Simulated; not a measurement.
# Sb: response to strain

Aim: deform Sb (equal xx and yy strain of -3 %) and compute stress, forces and field gradients with LAPW, PAW and all-electron datasets made for the crystal.

Computed with an electronic-structure code (DFT PBE, scalar-relativistic, unless a step's input says otherwise).

**1. Starting point**

It takes space group P6_3/mmc (No. 194, hexagonal). Conventional cell: a = 3.369 Å, b = 3.369 Å, c = 5.330 Å, α = 90.00°, β = 90.00°, γ = 120.00°. Sb (site symmetry -6m2) has 12 Sb at 3.30 to 3.37 Å as nearest neighbours.

Coordinates:

```cif
data_structure
_symmetry_space_group_name_H-M 'P 1'
_symmetry_Int_Tables_number 1
_cell_length_a 3.3690
_cell_length_b 3.3690
_cell_length_c 5.3300
_cell_angle_alpha 90.000
_cell_angle_beta 90.000
_cell_angle_gamma 120.000
_cell_volume 52.39
loop_
_atom_site_label
_atom_site_type_symbol
_atom_site_fract_x
_atom_site_fract_y
_atom_site_fract_z
_atom_site_occupancy
Sb1 Sb 0.33333 0.66667 0.25000 1
Sb2 Sb 0.66667 0.33333 0.75000 1
```

Atoms are numbered in the order of the input: Sb1, Sb2.

**2. After the deformation**

Space group P6_3/mmc before, P6_3/mmc after.

**3. Full-potential LAPW**

The input, input.yaml:

```yaml
crystal:
  lattice:
    - [3.2679301741, 0.0, 0.0]
    - [-1.6339650871, 2.8301105486, 0.0]
    - [0.0, 0.0, 5.33]
  atoms:
    - { symbol: Sb, position: [0.3333333333, 0.6666666667, 0.25] }
    - { symbol: Sb, position: [0.6666666667, 0.3333333333, 0.75] }
kpoints:
  mp_grid: { grid: [12, 12, 7] }
  band_path:
    path:
      - [0.0, 0.0, 0.0]
      - [0.5, 0.0, 0.0]
      - [0.3333333333, 0.3333333333, 0.0]
      - [0.0, 0.0, 0.0]
      - [0.0, 0.0, 0.5]
      - [0.5, 0.0, 0.5]
      - [0.3333333333, 0.3333333333, 0.5]
      - [0.0, 0.0, 0.5]
      - [0.5, 0.0, 0.5]
    npoints: 5
scf:
  occupations: { method: fermi_dirac, width: 0.05 }
hamiltonian:
  xc: pbe
  pseudopotentials: { kind: all_electron, lapw: { basis_error: 0.0005 } }
output:
  forces: true
  stress: true
  eigenvalues: true
```

Run with:

```
dft run input.yaml --threads 1 --pin off --max-ram 3072MiB --backend cpu --events-out ev --progress --plain --runs-dir out
```

What it wrote (excerpt; [...] marks lines left out):

```text
LAPW: plane waves up to 6.929 Å⁻¹, error target 5.0e-4 eV per atom; small_component_spin mean_spin; Sb in spheres of 1.633 Å, 23 of its electrons in bands, Dirac shells []
[...]
Pseudopotentials: kind: all_electron
Pseudopotential: Sb, LAPW, valence charge 23, Koelling and Harmon's equation, gaussian nucleus
Functional definition: PBE
[...]
Crystal: 2 atoms, lattice volume = 49.295 Å³
Basis set: ecut = 182.92614685986277 eV, 287 PW (Γ), exchange–correlation at level 2
Bands: 28, of which v1, the nominal top of the filled ones, is band 23 counted from 1 (22 counted from 0)
Symmetry: 24 space group operations
Space group: P63/mmc (ITA 194), of the structure as read, at distance tolerance 3.7e-5 Å
k-points: 76 of 1008
[...]
SCF iter   1: F=—  HF=-352735.706565 eV  |F-HF|=—  |Δ(HF+E_count)|=         —  Δρ=4.48e-3  dr2=5.73e-3  ethr=1.23e-5  ⟨swp⟩=3.9  Hψ=15262  notcnv=0
[...]
SCF iter   7: F=-352735.693107 eV  HF=-352735.693107 eV  |F-HF|=3.03e-9  |Δ(HF+E_count)|=   1.84e-7  Δρ=5.86e-6  dr2=1.71e-8  ethr=7.26e-10  ⟨swp⟩=3.0  Hψ=6638  notcnv=0
[...]
NSCF: frozen V_eff on 41 k-points
SCF converged after 7 iterations
Free energy (F): -352735.693107 eV
[...]
E sigma→0 (E₀):  -352735.687625 eV
Entropy (-TS):   -0.010964 eV (-5.482 meV/atom)
Fermi energy:    16.424325 eV
[...]
--- Forces (eV/Å), atoms counted from 1 ---
  atom   1  Sb     0.00000000    -0.00000000     0.00000000
  atom   2  Sb    -0.00000000     0.00000000     0.00000000
[...]
--- Stress (GPa, compression-positive) ---
        8.341943       0.000000       0.000000
        0.000000       8.341943       0.000000
        0.000000       0.000000       7.181590
  P = ⅓ Tr σ = 7.9552 GPa (79.552 kbar)
--- Band table (eV; the first three rows and the last of 76) ---
[...]
```

Run time: 9.7 s. Hardware: 1 thread of Intel Xeon 6975P-C (Granite Rapids), shared host; peak memory 0.41 GiB.

In short: pressure 7.96 GPa; no gap.

**4. PAW on the default files**

The input, input.yaml:

```yaml
crystal:
  lattice:
    - [3.2679301741, 0.0, 0.0]
    - [-1.6339650871, 2.8301105486, 0.0]
    - [0.0, 0.0, 5.33]
  atoms:
    - { symbol: Sb, position: [0.3333333333, 0.6666666667, 0.25] }
    - { symbol: Sb, position: [0.6666666667, 0.3333333333, 0.75] }
kpoints:
  mp_grid: { grid: [12, 12, 7] }
scf:
  occupations: { method: fermi_dirac, width: 0.05 }
hamiltonian:
  xc: pbe
  pseudopotentials: { kind: paw }
output:
  forces: true
  stress: true
  eigenvalues: true
  efg: { contact_densities: true }
```

Run with:

```
dft run input.yaml --threads 1 --pin off --max-ram 3072MiB --backend cpu --events-out ev --progress --plain --runs-dir out
```

What it wrote (excerpt; [...] marks lines left out):

```text
Sb: output.efg is read without spin–orbit coupling, which moves field gradients at and beside such atoms by some per cent and up to a factor of two; PAW files take it under magnetization.noncollinear and magnetization.spin_orbit
[...]
Pseudopotentials: kind: paw
Pseudopotential: Sb, paw, valence charge 15, recommended cutoff 420 eV (normal)
Functional definition: PBE
[...]
Crystal: 2 atoms, lattice volume = 49.295 Å³
Basis set: ecut = 420 eV, 989 PW (Γ), exchange–correlation on 48×48×72 points (8 copies of the dense FFT grid, shifted against one another)
Bands: 19, of which v1, the nominal top of the filled ones, is band 15 counted from 1 (14 counted from 0)
Symmetry: 24 space group operations
Space group: P63/mmc (ITA 194), of the structure as read, at distance tolerance 3.7e-5 Å
k-points: 76 of 1008
[...]
  atom   1  Sb    -0.00000000    -0.00000000     0.00000000
  atom   2  Sb     0.00000000     0.00000000     0.00000000
[...]
--- Stress (GPa, compression-positive) ---
        8.338238       0.000000       0.000000
        0.000000       8.338238       0.000000
        0.000000       0.000000       7.183001
  P = ⅓ Tr σ = 7.9532 GPa (79.532 kbar)
--- PAW observables at the nuclei: V_zz in 10²¹ V/m², potentials from the cell's mean, atoms counted from 1 ---
  atom   1  Sb V_zz =    +2.063070   η = 0.0000   by run symmetry: allowed
            electrostatic potential = -8413.463473 V   contact ρ = 1350146.539930 e/Å³
  atom   2  Sb V_zz =    +2.063070   η = 0.0000   by run symmetry: allowed
            electrostatic potential = -8413.463473 V   contact ρ = 1350146.539930 e/Å³
--- Band table (eV; the first three rows and the last of 76) ---
  k-point 0: bands = ["-16.2107", "-16.2009", "-16.1911", "-16.1911", "-16.1851", "-16.1851", "-16.1752", "-16.1752", "-16.1075", "-16.1075", "-0.4872", "3.8146", "6.7677", "17.1574", "17.1574", "18.9835", "18.9835", "19.2922", "21.4278"]
[...]
```

Wall time 2.3 s (1 thread of Intel Xeon 6975P-C (Granite Rapids), shared host); peak memory 0.43 GiB.

This run gives: pressure 7.95 GPa; no gap; Vzz Sb1 2.06 (η = 0.00) (10²¹ V/m²).

**5. Datasets made for this crystal**

Changes to input.yaml since step 4:

```diff
@@ -14,3 +14,3 @@
   xc: pbe
-  pseudopotentials: { kind: paw }
+  pseudopotentials: { kind: all_electron, datasets: crystal }
 output:
```

Run with:

```
dft run input.yaml --threads 1 --pin off --max-ram 3072MiB --backend cpu --events-out ev --progress --plain --runs-dir out
```

What it wrote (excerpt; [...] marks lines left out):

```text
[...]
Sb: output.efg is read without spin–orbit coupling, which moves field gradients at and beside such atoms by some per cent and up to a factor of two; PAW files take it under magnetization.noncollinear and magnetization.spin_orbit
[...]
Pseudopotentials: kind: all_electron
Pseudopotential: Sb, paw, valence charge 15, recommended cutoff 180 eV (normal), Koelling and Harmon's equation, gaussian nucleus
Functional definition: PBE
[...]
Crystal: 2 atoms, lattice volume = 49.295 Å³
Basis set: ecut = 180 eV, 287 PW (Γ), exchange–correlation on 30×30×48 points (8 copies of the dense FFT grid, shifted against one another)
Bands: 9, of which v1, the nominal top of the filled ones, is band 5 counted from 1 (4 counted from 0)
Symmetry: 24 space group operations
Space group: P63/mmc (ITA 194), of the structure as read, at distance tolerance 3.7e-5 Å
k-points: 76 of 1008
[...]
        0.000000       8.342973       0.000000
        0.000000       0.000000       7.182952
  P = ⅓ Tr σ = 7.9563 GPa (79.563 kbar)
  It holds what live shells' own plane waves past their cutoff add
--- PAW observables at the nuclei: V_zz in 10²¹ V/m², potentials from the cell's mean, atoms counted from 1 ---
  atom   1  Sb V_zz =    +2.068578   η = 0.0000   by run symmetry: allowed
            electrostatic potential = -8413.409217 V   contact ρ = 1350031.520770 e/Å³
  atom   2  Sb V_zz =    +2.068578   η = 0.0000   by run symmetry: allowed
            electrostatic potential = -8413.409217 V   contact ρ = 1350031.520770 e/Å³
--- Band table (eV; the first three rows and the last of 76) ---
  k-point 0: bands = ["2.7423", "7.0423", "9.9937", "20.3828", "20.3828", "22.2086", "22.2086", "22.5166", "24.6664"]
[...]
  guard bands above this table: 0 of the run's 9 bands, where the rule asks 2: the bands that hold charge and the lowest empty level above them stay in the table. A level can be missing at the table's top as with no guard band: raise scf.n_extra_bands
```

Run time: 3.5 s. Hardware: 1 thread of Intel Xeon 6975P-C (Granite Rapids), shared host; peak memory 0.45 GiB.

Result: pressure 7.96 GPa; no gap; Vzz Sb1 2.07 (η = 0.00) (10²¹ V/m²).

**6. Stress and forces compared**

Stress (GPa, compression positive):

```tsv
method	xx	yy	zz	yz	xz	xy
LAPW	8.34	8.34	7.18	0.00	0.00	0.00
PAW	8.34	8.34	7.18	0.00	0.00	0.00
crystal datasets	8.34	8.34	7.18	0.00	0.00	0.00
```

| method | pressure (GPa) | Vzz Sb1 (10²¹ V/m²) | SCF cycles, all passes |
| --- | --- | --- | --- |
| LAPW | 7.96 | – | 7 |
| PAW | 7.95 | 2.06 | 6 |
| crystal datasets | 7.96 | 2.07 | 6 |

**7. Outcome**

```
                                 quantity                                           value
                                 pressure  LAPW 7.96, PAW 7.95, crystal datasets 7.96 GPa
largest shear or deviatoric stress (LAPW)                                        0.77 GPa
```

In words: The largest part of the stress beyond the pressure is 0.77 GPa in size, in the zz component; the atoms are carried along and not relaxed. No run of the undeformed cell stands beside it, so the pressure holds what the given cell had before the change. PAW: stress within 0.01 GPa of LAPW. Crystal datasets: stress within 0.01 GPa of LAPW. Spin-orbit coupling is left out, though the cell holds Sb; in elements this heavy it can shift bands and gaps by tenths of an eV.
